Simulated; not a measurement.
# C2H3Cl3GaN: a short trajectory

Aim: follow C2H3Cl3GaN for 20 steps with a Langevin thermostat (1000 K) and see how far bonds stretch and how energy moves between motion and potential.

The runs use an electronic-structure code, Gaussian basis; revPBE/6-31G* with D3(BJ) dispersion.

**1. Structure used throughout**

The structure was relaxed beforehand with PBE0-D4 in a triple-zeta def2 set.

SMILES `CC#[N+][Ga-]([Cl])([Cl])[Cl]`, 10 atoms, charge 0, spin multiplicity 1.

Atoms are counted from 1 here; the program's logs count them from 0.

Bond lengths: C1–C2 1.440 Å, C1–H8 1.091 Å, C1–H9 1.091 Å, C1–H10 1.091 Å, C2–N3 1.142 Å, N3–Ga4 2.067 Å, Ga4–Cl5 2.149 Å, Ga4–Cl6 2.149 Å, Ga4–Cl7 2.149 Å. Angles: C2–C1–H8 109.5°, C2–C1–H9 109.5°, C2–C1–H10 109.5°, H8–C1–H9 109.4°, H8–C1–H10 109.4°, H9–C1–H10 109.4°, C1–C2–N3 180.0°, C2–N3–Ga4 179.7°, N3–Ga4–Cl5 100.5°, N3–Ga4–Cl6 100.5°, N3–Ga4–Cl7 100.6°, Cl5–Ga4–Cl6 116.8°, Cl5–Ga4–Cl7 116.8°, Cl6–Ga4–Cl7 116.8°.

**2. Dynamics**

in.yaml reads:

```yaml
crystal:
  periodic: [false, false, false]
  atoms:
    - {symbol: C, position_ang: [0.068583, -1.412617, 1.780224]}
    - {symbol: C, position_ang: [0.028860, -0.522394, 0.648737]}
    - {symbol: N, position_ang: [-0.002555, 0.183860, -0.248059]}
    - {symbol: Ga, position_ang: [-0.054749, 1.470190, -1.864913]}
    - {symbol: Cl, position_ang: [2.045504, 1.667449, -2.274681]}
    - {symbol: Cl, position_ang: [-1.031438, 3.168088, -0.981051]}
    - {symbol: Cl, position_ang: [-1.207081, 0.306996, -3.256414]}
    - {symbol: H, position_ang: [0.200419, -2.438369, 1.432319]}
    - {symbol: H, position_ang: [0.901956, -1.139232, 2.429354]}
    - {symbol: H, position_ang: [-0.866401, -1.335271, 2.337383]}
basis:
  gaussian: {orbitals: "6-31G*"}
hamiltonian: {xc: {name: revPBE}, dispersion: d3bj}
md: {timestep: 0.5 fs, n_steps: 20, ensemble: nvt_langevin, temperature: 1000, initial_velocities: maxwell_boltzmann, friction: 0.01, seed: 676}
```

Command:

```bash
$ dft run in.yaml --threads 4 --pin off --events-out ev --progress --plain --max-ram 11315MiB
```

Standard output:

```text
Functional definition: revPBE
  name "revPBE"
  cite "Zhang & Yang, Phys. Rev. Lett. 80, 890 (1998) doi:10.1103/PhysRevLett.80.890"
  cite "Perdew, Burke & Ernzerhof, Phys. Rev. Lett. 77, 3865 (1996) doi:10.1103/PhysRevLett.77.3865"
  parameter kappa = 1.245
  parameter beta = 0.06672455060314922
  exchange = pbe_x(kappa = kappa, mu = beta*pi^2/3)
  correlation = pbe_c(beta = beta)
1707 factors; their error is unknown
mean field evaluation 1: about -93535.6623 eV, gradient 6.1e1 eV
mean field evaluation 2: about -93519.3870 eV, gradient 1.1e2 eV
mean field evaluation 4: about -93542.8984 eV, gradient 6.6e0 eV
mean field evaluation 8: about -93542.9609 eV, gradient 1.3e-1 eV
mean field evaluation 16: about -93542.9055 eV, gradient 1.7e-4 eV
mean field -93542.90546535 eV, -3437.6383701930 hartree, gradient 4.9e-5 eV, S^2 0.000000; 0 other end points of the search recorded, 0 dependent functions left out
the calculation of the forces begins
reference -93542.90552623 eV, -3437.6383724303 hartree; 52, 52 occupied and 91, 91 virtual orbitals, 1707 factors
md step     0: t =     0.00 fs  T =   900.0 K  F+E_penalty+E_count = -93543.56550644 eV  E_kin = 1.163340 eV  (27 SCF iters)
these checks for a lower state are left out or cut short: starts, cluster_reference, orbital_swaps, neighbouring_geometries, increment
1707 factors; their error is unknown
mean field -93542.93243007 eV, -3437.6393611283 hartree, gradient 9.9e-6 eV, S^2 0.000000; 0 other end points of the search recorded, 0 dependent functions left out
the calculation of the forces begins
reference -93542.93249096 eV, -3437.6393633657 hartree; 52, 52 occupied and 91, 91 virtual orbitals, 1707 factors
md step     1: t =     0.50 fs  T =   978.6 K  F+E_penalty+E_count = -93543.59105038 eV  E_kin = 1.264901 eV  (31 SCF iters, 3 dispersion substeps)
these checks for a lower state are left out or cut short: starts, cluster_reference, orbital_swaps, neighbouring_geometries, increment
1707 factors; their error is unknown
mean field evaluation 32: about -93542.9240 eV, gradient 1.0e-5 eV
mean field -93542.92402238 eV, -3437.6390521513 hartree, gradient 1.0e-5 eV, S^2 0.000000; 0 other end points of the search recorded, 0 dependent functions left out
the calculation of the forces begins
reference -93542.92408327 eV, -3437.6390543889 hartree; 52, 52 occupied and 91, 91 virtual orbitals, 1707 factors
md step     2: t =     1.00 fs  T =   936.1 K  F+E_penalty+E_count = -93543.58117700 eV  E_kin = 1.210031 eV  (31 SCF iters, 3 dispersion substeps)
these checks for a lower state are left out or cut short: starts, cluster_reference, orbital_swaps, neighbouring_geometries, increment
1707 factors; their error is unknown
mean field -93542.88625845 eV, -3437.6376643526 hartree, gradient 1.1e-5 eV, S^2 0.000000; 0 other end points of the search recorded, 0 dependent functions left out
the calculation of the forces begins
reference -93542.88631935 eV, -3437.6376665904 hartree; 52, 52 occupied and 91, 91 virtual orbitals, 1707 factors
md step     3: t =     1.50 fs  T =   874.3 K  F+E_penalty+E_count = -93543.54196937 eV  E_kin = 1.130134 eV  (31 SCF iters, 3 dispersion substeps)
these checks for a lower state are left out or cut short: starts, cluster_reference, orbital_swaps, neighbouring_geometries, increment
1707 factors; their error is unknown
mean field -93542.82534367 eV, -3437.6354257755 hartree, gradient 1.1e-5 eV, S^2 0.000000; 0 other end points of the search recorded, 0 dependent functions left out
the calculation of the forces begins
reference -93542.82540457 eV, -3437.6354280135 hartree; 52, 52 occupied and 91, 91 virtual orbitals, 1707 factors
md step     4: t =     2.00 fs  T =   834.6 K  F+E_penalty+E_count = -93543.47967146 eV  E_kin = 1.078781 eV  (31 SCF iters, 3 dispersion substeps)
these checks for a lower state are left out or cut short: starts, cluster_reference, orbital_swaps, neighbouring_geometries, increment
1707 factors; their error is unknown
mean field -93542.75287365 eV, -3437.6327625513 hartree, gradient 1.2e-5 eV, S^2 0.000000; 0 other end points of the search recorded, 0 dependent functions left out
the calculation of the forces begins
reference -93542.75293456 eV, -3437.6327647897 hartree; 52, 52 occupied and 91, 91 virtual orbitals, 1707 factors
md step     5: t =     2.50 fs  T =   721.1 K  F+E_penalty+E_count = -93543.40597754 eV  E_kin = 0.932061 eV  (31 SCF iters, 3 dispersion substeps)
these checks for a lower state are left out or cut short: starts, cluster_reference, orbital_swaps, neighbouring_geometries, increment
1707 factors; their error is unknown
mean field -93542.68718479 eV, -3437.6303485304 hartree, gradient 1.2e-5 eV, S^2 0.000000; 0 other end points of the search recorded, 0 dependent functions left out
the calculation of the forces begins
reference -93542.68724572 eV, -3437.6303507694 hartree; 52, 52 occupied and 91, 91 virtual orbitals, 1707 factors
md step     6: t =     3.00 fs  T =   710.3 K  F+E_penalty+E_count = -93543.33917389 eV  E_kin = 0.918101 eV  (31 SCF iters, 3 dispersion substeps)
these checks for a lower state are left out or cut short: starts, cluster_reference, orbital_swaps, neighbouring_geometries, increment
1707 factors; their error is unknown
mean field evaluation 64: about -93542.6403 eV, gradient 4.2e-5 eV
mean field -93542.64030238 eV, -3437.6286256334 hartree, gradient 1.3e-5 eV, S^2 0.000000; 0 other end points of the search recorded, 0 dependent functions left out
the calculation of the forces begins
reference -93542.64036333 eV, -3437.6286278733 hartree; 52, 52 occupied and 91, 91 virtual orbitals, 1707 factors
md step     7: t =     3.50 fs  T =   665.1 K  F+E_penalty+E_count = -93543.29117577 eV  E_kin = 0.859729 eV  (31 SCF iters, 3 dispersion substeps)
these checks for a lower state are left out or cut short: starts, cluster_reference, orbital_swaps, neighbouring_geometries, increment
1707 factors; their error is unknown
mean field -93542.61951658 eV, -3437.6278617694 hartree, gradient 1.3e-5 eV, S^2 0.000000; 0 other end points of the search recorded, 0 dependent functions left out
the calculation of the forces begins
reference -93542.61957756 eV, -3437.6278640104 hartree; 52, 52 occupied and 91, 91 virtual orbitals, 1707 factors
md step     8: t =     4.00 fs  T =   650.5 K  F+E_penalty+E_count = -93543.26928959 eV  E_kin = 0.840819 eV  (31 SCF iters, 3 dispersion substeps)
these checks for a lower state are left out or cut short: starts, cluster_reference, orbital_swaps, neighbouring_geometries, increment
1707 factors; their error is unknown
mean field -93542.62265267 eV, -3437.6279770187 hartree, gradient 1.3e-5 eV, S^2 0.000000; 0 other end points of the search recorded, 0 dependent functions left out
the calculation of the forces begins
reference -93542.62271369 eV, -3437.6279792610 hartree; 52, 52 occupied and 91, 91 virtual orbitals, 1707 factors
md step     9: t =     4.50 fs  T =   671.3 K  F+E_penalty+E_count = -93543.27135968 eV  E_kin = 0.867751 eV  (31 SCF iters, 3 dispersion substeps)
these checks for a lower state are left out or cut short: starts, cluster_reference, orbital_swaps, neighbouring_geometries, increment
1707 factors; their error is unknown
mean field -93542.64475158 eV, -3437.6287891386 hartree, gradient 1.3e-5 eV, S^2 0.000000; 0 other end points of the search recorded, 0 dependent functions left out
the calculation of the forces begins
reference -93542.64481262 eV, -3437.6287913820 hartree; 52, 52 occupied and 91, 91 virtual orbitals, 1707 factors
md step    10: t =     5.00 fs  T =   695.1 K  F+E_penalty+E_count = -93543.29240203 eV  E_kin = 0.898466 eV  (31 SCF iters, 3 dispersion substeps)
these checks for a lower state are left out or cut short: starts, cluster_reference, orbital_swaps, neighbouring_geometries, increment
1707 factors; their error is unknown
mean field -93542.67730653 eV, -3437.6299855109 hartree, gradient 1.3e-5 eV, S^2 0.000000; 0 other end points of the search recorded, 0 dependent functions left out
the calculation of the forces begins
reference -93542.67736760 eV, -3437.6299877551 hartree; 52, 52 occupied and 91, 91 virtual orbitals, 1707 factors
md step    11: t =     5.50 fs  T =   722.3 K  F+E_penalty+E_count = -93543.32389947 eV  E_kin = 0.933584 eV  (31 SCF iters, 3 dispersion substeps)
these checks for a lower state are left out or cut short: starts, cluster_reference, orbital_swaps, neighbouring_geometries, increment
1707 factors; their error is unknown
mean field evaluation 96: about -93542.7593 eV, gradient 1.1e0 eV
mean field -93542.71026605 eV, -3437.6311967509 hartree, gradient 1.2e-5 eV, S^2 0.000000; 0 other end points of the search recorded, 0 dependent functions left out
the calculation of the forces begins
reference -93542.71032713 eV, -3437.6311989957 hartree; 52, 52 occupied and 91, 91 virtual orbitals, 1707 factors
md step    12: t =     6.00 fs  T =   704.1 K  F+E_penalty+E_count = -93543.35580004 eV  E_kin = 0.910180 eV  (31 SCF iters, 3 dispersion substeps)
these checks for a lower state are left out or cut short: starts, cluster_reference, orbital_swaps, neighbouring_geometries, increment
1707 factors; their error is unknown
mean field -93542.73747343 eV, -3437.6321966038 hartree, gradient 1.2e-5 eV, S^2 0.000000; 0 other end points of the search recorded, 0 dependent functions left out
the calculation of the forces begins
reference -93542.73753453 eV, -3437.6321988490 hartree; 52, 52 occupied and 91, 91 virtual orbitals, 1707 factors
md step    13: t =     6.50 fs  T =   723.1 K  F+E_penalty+E_count = -93543.38197803 eV  E_kin = 0.934665 eV  (31 SCF iters, 3 dispersion substeps)
these checks for a lower state are left out or cut short: starts, cluster_reference, orbital_swaps, neighbouring_geometries, increment
1707 factors; their error is unknown
mean field -93542.75549963 eV, -3437.6328590546 hartree, gradient 1.2e-5 eV, S^2 0.000000; 0 other end points of the search recorded, 0 dependent functions left out
the calculation of the forces begins
reference -93542.75556074 eV, -3437.6328613001 hartree; 52, 52 occupied and 91, 91 virtual orbitals, 1707 factors
md step    14: t =     7.00 fs  T =   762.7 K  F+E_penalty+E_count = -93543.39901479 eV  E_kin = 0.985911 eV  (31 SCF iters, 3 dispersion substeps)
these checks for a lower state are left out or cut short: starts, cluster_reference, orbital_swaps, neighbouring_geometries, increment
1707 factors; their error is unknown
mean field -93542.76392205 eV, -3437.6331685727 hartree, gradient 1.2e-5 eV, S^2 0.000000; 0 other end points of the search recorded, 0 dependent functions left out
the calculation of the forces begins
reference -93542.76398316 eV, -3437.6331708185 hartree; 52, 52 occupied and 91, 91 virtual orbitals, 1707 factors
md step    15: t =     7.50 fs  T =   817.6 K  F+E_penalty+E_count = -93543.40644545 eV  E_kin = 1.056862 eV  (31 SCF iters, 3 dispersion substeps)
these checks for a lower state are left out or cut short: starts, cluster_reference, orbital_swaps, neighbouring_geometries, increment
1707 factors; their error is unknown
mean field evaluation 128: about -93542.7678 eV, gradient 6.7e-4 eV
mean field -93542.76780635 eV, -3437.6333113180 hartree, gradient 1.1e-5 eV, S^2 0.000000; 0 other end points of the search recorded, 0 dependent functions left out
the calculation of the forces begins
reference -93542.76786747 eV, -3437.6333135640 hartree; 52, 52 occupied and 91, 91 virtual orbitals, 1707 factors
md step    16: t =     8.00 fs  T =   819.4 K  F+E_penalty+E_count = -93543.40930784 eV  E_kin = 1.059151 eV  (31 SCF iters, 3 dispersion substeps)
these checks for a lower state are left out or cut short: starts, cluster_reference, orbital_swaps, neighbouring_geometries, increment
1707 factors; their error is unknown
mean field -93542.76765900 eV, -3437.6333059030 hartree, gradient 1.1e-5 eV, S^2 0.000000; 0 other end points of the search recorded, 0 dependent functions left out
the calculation of the forces begins
reference -93542.76772012 eV, -3437.6333081491 hartree; 52, 52 occupied and 91, 91 virtual orbitals, 1707 factors
1707 factors; their error is unknown
mean field -93542.76765900 eV, -3437.6333059030 hartree, gradient 1.1e-5 eV, S^2 0.000000; 1 other end points of the search recorded, 0 dependent functions left out
the calculation of the forces begins
reference -93542.76772012 eV, -3437.6333081491 hartree; 52, 52 occupied and 91, 91 virtual orbitals, 1707 factors
md step    17: t =     8.50 fs  T =   846.0 K  F+E_penalty+E_count = -93543.40808231 eV  E_kin = 1.093506 eV  (29 SCF iters, 3 dispersion substeps)
these checks for a lower state are left out or cut short: starts, cluster_reference, orbital_swaps, neighbouring_geometries, increment
1707 factors; their error is unknown
mean field evaluation 160: about -93542.7609 eV, gradient 1.7e-1 eV
mean field -93542.76098455 eV, -3437.6330606215 hartree, gradient 1.1e-5 eV, S^2 0.000000; 0 other end points of the search recorded, 0 dependent functions left out
the calculation of the forces begins
reference -93542.76104567 eV, -3437.6330628676 hartree; 52, 52 occupied and 91, 91 virtual orbitals, 1707 factors
md step    18: t =     9.00 fs  T =   827.6 K  F+E_penalty+E_count = -93543.40023627 eV  E_kin = 1.069730 eV  (31 SCF iters, 3 dispersion substeps)
these checks for a lower state are left out or cut short: starts, cluster_reference, orbital_swaps, neighbouring_geometries, increment
1707 factors; their error is unknown
mean field -93542.74448592 eV, -3437.6324543081 hartree, gradient 1.1e-5 eV, S^2 0.000000; 0 other end points of the search recorded, 0 dependent functions left out
the calculation of the forces begins
reference -93542.74454703 eV, -3437.6324565540 hartree; 52, 52 occupied and 91, 91 virtual orbitals, 1707 factors
md step    19: t =     9.50 fs  T =   835.0 K  F+E_penalty+E_count = -93543.38249045 eV  E_kin = 1.079347 eV  (31 SCF iters, 3 dispersion substeps)
these checks for a lower state are left out or cut short: starts, cluster_reference, orbital_swaps, neighbouring_geometries, increment
1707 factors; their error is unknown
mean field -93542.71857614 eV, -3437.6315021411 hartree, gradient 1.1e-5 eV, S^2 0.000000; 0 other end points of the search recorded, 0 dependent functions left out
the calculation of the forces begins
reference -93542.71863724 eV, -3437.6315043867 hartree; 52, 52 occupied and 91, 91 virtual orbitals, 1707 factors
1707 factors; their error is unknown
mean field evaluation 192: about -93542.7186 eV, gradient 1.8e-2 eV
mean field -93542.71857614 eV, -3437.6315021411 hartree, gradient 1.1e-5 eV, S^2 0.000000; 1 other end points of the search recorded, 0 dependent functions left out
the calculation of the forces begins
reference -93542.71863724 eV, -3437.6315043867 hartree; 52, 52 occupied and 91, 91 virtual orbitals, 1707 factors
md step    20: t =    10.00 fs  T =   788.4 K  F+E_penalty+E_count = -93543.35529536 eV  E_kin = 1.019052 eV  (29 SCF iters, 3 dispersion substeps)
Total energy: -93543.35535647 eV, -3437.6549033867 hartree
Atom 0 at     0.169833    -1.536479     1.842609 Å, force     1.105767     1.719630    -1.448610 eV/Å
Atom 1 at     0.100946    -0.599997     0.597843 Å, force    -0.047709    -3.429055     3.684735 eV/Å
Atom 2 at    -0.053629     0.204210    -0.205102 Å, force    -0.050264     1.465618    -1.903808 eV/Å
Atom 3 at    -0.071820     1.470416    -1.887175 Å, force     0.106094     0.303007    -0.065517 eV/Å
Atom 4 at     2.097662     1.679697    -2.261690 Å, force    -0.464767    -0.081578     0.081764 eV/Å
Atom 5 at    -1.108640     3.168930    -0.963701 Å, force     0.134280    -0.100499    -0.107067 eV/Å
Atom 6 at    -1.271351     0.315852    -3.302554 Å, force     0.150611     0.026807     0.099818 eV/Å
Atom 7 at     0.543711    -2.562645     1.681135 Å, force     0.015531     0.303176    -0.503181 eV/Å
Atom 8 at     0.864809    -0.991468     2.513595 Å, force    -0.037680    -0.287923     0.033592 eV/Å
Atom 9 at    -0.788878    -1.577515     2.329836 Å, force    -0.911862     0.080816     0.128275 eV/Å
Dipole moment:     0.114105    -1.265284     1.521260 e Å
```

Wall time 15 s (4 threads of AMD EPYC 9R45, shared host).

**3. Frames and traces**

Step by step, with energies from the first frame:

```tsv
time (fs)	T (K)	potential (meV)	C1–C2 (Å)
0.0	900	0.0	1.440
0.5	979	-25.5	1.437
1.0	936	-15.7	1.433
1.5	874	23.5	1.429
2.0	835	85.8	1.425
2.5	721	159.5	1.422
3.0	710	226.3	1.420
3.5	665	274.3	1.421
4.0	650	296.2	1.424
4.5	671	294.1	1.430
5.0	695	273.1	1.438
5.5	722	241.6	1.447
6.0	704	209.7	1.458
6.5	723	183.5	1.469
7.0	763	166.5	1.482
7.5	818	159.1	1.495
8.0	819	156.2	1.508
8.5	846	157.4	1.522
9.0	828	165.3	1.535
9.5	835	183.0	1.547
10.0	788	210.2	1.559
```

Positions (Å) and forces (eV/Å) at 10.0 fs:

```xyz
10

C     0.170   -1.536    1.843    1.106    1.720   -1.449
C     0.101   -0.600    0.598   -0.048   -3.429    3.685
N    -0.054    0.204   -0.205   -0.050    1.466   -1.904
Ga   -0.072    1.470   -1.887    0.106    0.303   -0.066
Cl    2.098    1.680   -2.262   -0.465   -0.082    0.082
Cl   -1.109    3.169   -0.964    0.134   -0.100   -0.107
Cl   -1.271    0.316   -3.303    0.151    0.027    0.100
H     0.544   -2.563    1.681    0.016    0.303   -0.503
H     0.865   -0.991    2.514   -0.038   -0.288    0.034
H    -0.789   -1.578    2.330   -0.912    0.081    0.128
```

**4. Results**

| quantity | value |
| --- | --- |
| length | 20 steps of 0.5 fs |
| temperature, first and last frame | 900, 788 K |
| temperature, second half | mean 776 K, from 695 to 846 K |
| swing of the potential | 322 meV |
| range of C1–C2 | 1.420 to 1.559 Å |

The temperature starts at 900 K and ranges from 650 to 979 K; in so small a system it swings widely. C1–C2 swings most, by 0.14 Å; no bond breaks. A run of 10 fs gives no averages.
